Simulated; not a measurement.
SrNbO3:

```
CELL_PARAMETERS angstrom
4.06969 0.00000 0.00000
0.00000 4.06969 0.00000
0.00000 0.00000 4.06969
ATOMIC_POSITIONS crystal
Nb 0.00000 0.00000 0.00000
Sr 0.50000 0.50000 0.50000
O 0.50000 0.00000 0.00000
O 0.00000 0.00000 0.50000
O 0.00000 0.50000 0.00000
```

The cell comes from a database or a generator and needn't be the stable form of this composition.

Base run:

* Program: an electronic-structure code
* Functional: r2SCAN
* Potentials or basis: built-in PAW
* Cutoff: 500 eV (not typed: the program's choice for these potentials)
* k mesh: 7 × 7 × 7
* Occupations: fermi-dirac, width 0.05 eV
* Spin: no spin polarisation

Its results: band gap on the k mesh none (metal or under the smearing width); pressure -4.4 GPa.

Question: The run is repeated on the same cell with these changes: functional from r2SCAN to LDA; cutoff from 500 eV (not typed: the program's choice for these potentials) to 420 eV (not typed: the program's choice for these potentials). What comes out?

Answer: Band gap on the k mesh none (metal or under the smearing width); pressure -11.2 GPa.

Caveats: an odd number of electrons without spin polarisation forces a metal; a magnetic or distorted state may lie lower; the PAW data sets come from PBE, with cores solved anew for the run's functional, which leaves a small shift of forces and pressure.

Wall time of the runs with 5 atoms in the input: LDA band structure, 9.9 s on one thread of Intel Xeon at 2.3 GHz; r2SCAN band structure, 14 s on 2 threads of Arm Neoverse N1. Each time covers all that its run computed. The hosts were shared with other jobs. The program was a development build.
